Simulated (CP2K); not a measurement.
**CHBrF2 (SMILES FC(F)Br) at revPBE-D3(BJ)/TZV2P-MOLOPT-PBE-GTH (core potential)**

Aim: the vertical singlet–triplet gap of CHBrF2 at revPBE-D3(BJ)/TZV2P-MOLOPT-PBE-GTH (core potential), from 2 runs. 

The results are computed with CP2K 2026.2.

**The experiment to reproduce.**

From NIST CCCBDB, for the gas: dipole moment 1.5 D.

The results are compared with them further down.

## (1) The system as given

The species is CHBrF2 (5 atoms), meant as a singlet with charge 0. SMILES: `FC(F)Br`. The shape is that of a PBE0-D4/def2-TZVP optimisation.

Bond lengths: F1–C2 1.332 Å, C2–F3 1.332 Å, C2–Br4 1.938 Å, C2–H5 1.090 Å. Angles: F1–C2–F3 108.5°, F1–C2–Br4 109.7°, F3–C2–Br4 109.7°, F1–C2–H5 110.3°, F3–C2–H5 110.3°, Br4–C2–H5 108.2°.

## (2) A single-point energy at revPBE-D3(BJ)/TZV2P-MOLOPT-PBE-GTH (core potential)

qs.inp reads:

```
&GLOBAL
  PROJECT_NAME qs
  RUN_TYPE ENERGY
  PRINT_LEVEL MEDIUM
&END

&FORCE_EVAL
  METHOD QS
  &DFT
    BASIS_SET_FILE_NAME BASIS_MOLOPT_UZH
    POTENTIAL_FILE_NAME POTENTIAL_UZH
    # Quickstep
    &QS
      METHOD GPW
      EPS_DEFAULT 1.0E-10
    &END
    &MGRID
      CUTOFF 400
      REL_CUTOFF 50
      NGRIDS 4
    &END
    &POISSON
      PERIODIC NONE
      POISSON_SOLVER MULTIPOLE
    &END
    &SCF
      SCF_GUESS ATOMIC
      EPS_SCF 1.0E-06
      MAX_SCF 40
      &OT
        MINIMIZER DIIS
        PRECONDITIONER FULL_SINGLE_INVERSE
      &END
      &OUTER_SCF
        EPS_SCF 1.0E-06
        MAX_SCF 10
      &END
    &END
    # functional
    &XC
      &XC_FUNCTIONAL
        &PBE
          PARAMETRIZATION REVPBE
        &END
      &END
      &VDW_POTENTIAL
        POTENTIAL_TYPE PAIR_POTENTIAL
        &PAIR_POTENTIAL
          TYPE DFTD3(BJ)
          PARAMETER_FILE_NAME dftd3.dat
          REFERENCE_FUNCTIONAL revPBE
          R_CUTOFF 15
        &END
      &END
    &END
    &PRINT
      &MOMENTS
        PERIODIC F
        REFERENCE COM
        MAX_MOMENT 1
      &END
      &MO_CUBES
        NLUMO 5
        NHOMO -1
        WRITE_CUBE F
      &END
      &HIRSHFELD OFF
      &END
    &END
  &END
  # atoms, cell and kinds
  &SUBSYS
    # vacuum box
    &CELL
      ABC 9.4 8.7 9.1
      PERIODIC NONE
    &END
    &COORD
      F      5.368090     3.618720     5.595805
      C      5.335510     4.261800     4.429645
      F      5.901620     3.488730     3.504195
      Br     3.498380     4.632320     3.937995
      H      5.865150     5.211270     4.505735
    &END
    &KIND F
      BASIS_SET TZV2P-MOLOPT-PBE-GTH-q7
      POTENTIAL GTH-PBE-q7
    &END
    &KIND C
      BASIS_SET TZV2P-MOLOPT-PBE-GTH-q4
      POTENTIAL GTH-PBE-q4
    &END
    &KIND Br
      BASIS_SET TZV2P-MOLOPT-PBE-GTH-q7
      POTENTIAL GTH-PBE-q7
    &END
    &KIND H
      BASIS_SET TZV2P-MOLOPT-PBE-GTH-q1
      POTENTIAL GTH-PBE-q1
    &END
  &END
&END
```

Launch:

```console
$ OMP_NUM_THREADS=1 cp2k.psmp -i qs.inp -o qs.out
```

What it wrote:

```text
CP2K| version string:                                       CP2K version 2026.2
[...]
 GLOBAL| Method name                                                        CP2K
[...]
 GLOBAL| Run type                                                         ENERGY
[...]
 DFT| Spin restricted Kohn-Sham (RKS) calculation                            RKS
 DFT| Multiplicity                                                             1
[...]
 DFT| Charge                                                                   0
[...]
 FUNCTIONAL| PBE:
[...]
 QS| Method:                                                                 GPW
[...]
 QS| Density cutoff [a.u.]:                                                200.0
[...]
 QS| Relative density cutoff [a.u.]:                                        25.0
[...]
                             - Atoms:                                          5
[...]
                             - Spherical basis functions:                    130
[...]
 Number of electrons:                                                         26
[...]
     1 OT DIIS     0.80E-01    0.7     0.10620964       -66.3466675250 -6.63E+01
[...]
    36 OT DIIS     0.80E-01    0.8     0.00000092       -68.2540782324 -3.51E-10
  *** SCF run converged in    36 steps ***
[...]
  Overlap energy of the core charge distribution:               0.00000034078025
  Self energy of the core charge distribution:               -171.06556696732875
  Core Hamiltonian energy:                                     47.17508979626580
  Hartree energy:                                              69.74113495670593
  Exchange-correlation energy:                                -14.09755361786459
  Dispersion energy:                                           -0.00718274091058
  Total energy:                                               -68.25407823235193
[...]
                     Mulliken Population Analysis
 #  Atom  Element  Kind  Atomic population                           Net charge
       1     F        1          7.228569                             -0.228569
       2     C        2          3.437257                              0.562743
       3     F        1          7.228826                             -0.228826
       4     Br       3          7.163976                             -0.163976
       5     H        4          0.941373                              0.058627
 # Total charge                             26.000000                  0.000000
[...]
  Dipole moment [Debye]
    X=  0.6836747E+00 Y=  0.1092969E+01 Z=  0.1063290E+00  Total=      1.2935600
[...]
 HOMO - LUMO gap [eV] :    5.868024
 ENERGY| Total FORCE_EVAL ( QS ) energy [hartree]            -68.254078232351930
[...]
```

Wall time 29 s (1 thread of Arm Neoverse V2, shared host); peak memory 0.68 GiB.

## (3) The triplet at the same level

molecule.xyz reads:

```xyz
5

F      0.174340    -0.623850     1.201130
C      0.141760     0.019230     0.034970
F      0.707870    -0.753840    -0.890480
Br    -1.695370     0.389750    -0.456680
H      0.671400     0.968700     0.111060
```

job.inp reads:

```
&GLOBAL
    PROJECT_NAME job
    RUN_TYPE ENERGY
    PRINT_LEVEL MEDIUM
&END GLOBAL
&FORCE_EVAL
    METHOD QUICKSTEP
    &DFT
        BASIS_SET_FILE_NAME BASIS_MOLOPT_UZH
        POTENTIAL_FILE_NAME POTENTIAL_UZH
        MULTIPLICITY 3
        UKS T
        # Quickstep
        &QS
            METHOD GPW
            EPS_DEFAULT 1.0E-10
        &END QS
        &MGRID
            CUTOFF 400
            REL_CUTOFF 50
            NGRIDS 4
        &END MGRID
        &POISSON
            PERIODIC NONE
            POISSON_SOLVER MULTIPOLE
        &END POISSON
        &SCF
            SCF_GUESS ATOMIC
            EPS_SCF 1.0E-06
            MAX_SCF 40
            &OT
                MINIMIZER CG
                PRECONDITIONER FULL_ALL
            &END OT
            &OUTER_SCF
                EPS_SCF 1.0E-06
                MAX_SCF 5
            &END OUTER_SCF
        &END SCF
        &XC
            &XC_FUNCTIONAL
                &PBE
                    PARAMETRIZATION REVPBE
                &END PBE
            &END XC_FUNCTIONAL
            &VDW_POTENTIAL
                POTENTIAL_TYPE PAIR_POTENTIAL
                &PAIR_POTENTIAL
                    TYPE DFTD3(BJ)
                    PARAMETER_FILE_NAME dftd3.dat
                    REFERENCE_FUNCTIONAL revPBE
                    R_CUTOFF 15
                &END PAIR_POTENTIAL
            &END VDW_POTENTIAL
        &END XC
        # extra output
        &PRINT
            &MOMENTS
                PERIODIC F
                REFERENCE COM
                MAX_MOMENT 1
            &END MOMENTS
            &MO_CUBES
                NLUMO 1
                NHOMO -1
                WRITE_CUBE F
            &END MO_CUBES
            &HIRSHFELD OFF
            &END HIRSHFELD
        &END PRINT
    &END DFT
    &SUBSYS
        # vacuum box
        &CELL
            ABC 9.4 8.7 9.1
            PERIODIC NONE
        &END CELL
        &TOPOLOGY
            COORD_FILE_NAME molecule.xyz
            COORD_FILE_FORMAT XYZ
            &CENTER_COORDINATES
            &END CENTER_COORDINATES
        &END TOPOLOGY
        &KIND F
            BASIS_SET TZV2P-MOLOPT-PBE-GTH-q7
            POTENTIAL GTH-PBE-q7
        &END KIND
        &KIND C
            BASIS_SET TZV2P-MOLOPT-PBE-GTH-q4
            POTENTIAL GTH-PBE-q4
        &END KIND
        &KIND Br
            BASIS_SET TZV2P-MOLOPT-PBE-GTH-q7
            POTENTIAL GTH-PBE-q7
        &END KIND
        &KIND H
            BASIS_SET TZV2P-MOLOPT-PBE-GTH-q1
            POTENTIAL GTH-PBE-q1
        &END KIND
    &END SUBSYS
&END FORCE_EVAL
```

Launch:

```console
$ OMP_NUM_THREADS=1 cp2k.psmp -i job.inp > job.out 2>&1
```

What it wrote:

```text
CP2K| version string:                                       CP2K version 2026.2
[...]
 GLOBAL| Method name                                                        CP2K
[...]
 GLOBAL| Run type                                                         ENERGY
[...]
 DFT| Spin unrestricted (spin-polarized) Kohn-Sham calculation               UKS
 DFT| Multiplicity                                                             3
[...]
 DFT| Charge                                                                   0
[...]
 FUNCTIONAL| PBE:
[...]
 QS| Method:                                                                 GPW
[...]
 QS| Density cutoff [a.u.]:                                                200.0
[...]
 QS| Relative density cutoff [a.u.]:                                        25.0
[...]
                             - Atoms:                                          5
[...]
                             - Spherical basis functions:                    130
[...]
 Number of electrons:                                                         14
[...]
     1 OT CG       0.15E+00    1.2     0.04192384       -66.8186019558 -6.68E+01
[...]
     8 OT CG       0.35E+00    1.3     0.00000063       -68.0427861737 -6.43E-10
  *** SCF run converged in     8 steps ***
[...]
  Overlap energy of the core charge distribution:               0.00000034078025
  Self energy of the core charge distribution:               -171.06556696732875
  Core Hamiltonian energy:                                     47.53671517437779
  Hartree energy:                                              69.63368118591823
  Exchange-correlation energy:                                -14.14043316658669
  Dispersion energy:                                           -0.00718274091058
  Total energy:                                               -68.04278617374975
[...]
                     Mulliken Population Analysis
 #  Atom  Element  Kind  Atomic population (alpha,beta) Net charge  Spin moment
       1     F        1         3.657741     3.612220    -0.269961     0.045521
       2     C        2         1.975935     1.485204     0.538861     0.490731
       3     F        1         3.660191     3.617362    -0.277553     0.042828
       4     Br       3         4.216923     2.795203    -0.012126     1.421720
       5     H        4         0.489210     0.490010     0.020780    -0.000800
 # Total charge and spin       14.000000    12.000000    -0.000000     2.000000
[...]
  Dipole moment [Debye]
    X= -0.5748045E-02 Y=  0.1180795E+01 Z= -0.1046214E+00  Total=      1.1854343
[...]
 WARNING : did not converge in ot_eigensolver
 number of iterations          299  exceeded maximum
 current gradient / target gradient   1.1611484264806751E-004  /    1.0000000000000001E-005
[...]
 WARNING : did not converge in ot_eigensolver
 number of iterations          299  exceeded maximum
 current gradient / target gradient   3.2523142524185393E-005  /    1.0000000000000001E-005
[...]
 HOMO - LUMO gap [eV] :    0.407775
 ENERGY| Total FORCE_EVAL ( QS ) energy [hartree]            -68.042786173749747
[...]
```

Wall time 1.7 min (1 thread of Arm Neoverse V2, shared host); peak memory 0.85 GiB.

## (4) Outcome

At revPBE-D3(BJ)/TZV2P-MOLOPT-PBE-GTH (core potential):

| quantity | value |
| --- | --- |
| singlet: total energy | -68.25408 Eh |
| singlet: dipole moment | 1.29 D |
| singlet: HOMO energy | -7.37 eV |
| singlet: LUMO energy | -1.51 eV |
| singlet: HOMO–LUMO gap | 5.87 eV |
| singlet: dispersion energy | -18.86 kJ/mol |
| triplet: total energy | -68.04279 Eh |
| triplet: dipole moment | 1.19 D |
| triplet: HOMO energy (highest over α and β) | -1.90 eV |
| triplet: dispersion energy | -18.86 kJ/mol |
| triplet: ⟨S²⟩ | 2.004 |
| vertical energy of the triplet above the singlet | 5.750 eV |

**Reading.** At this shape the triplet lies 5.75 eV (133 kcal/mol) above the singlet. At revPBE-D3(BJ)/TZV2P-MOLOPT-PBE-GTH: The measured dipole moment is 1.50 D (NIST CCCBDB); the computed value is 0.21 D (14 %) too low.
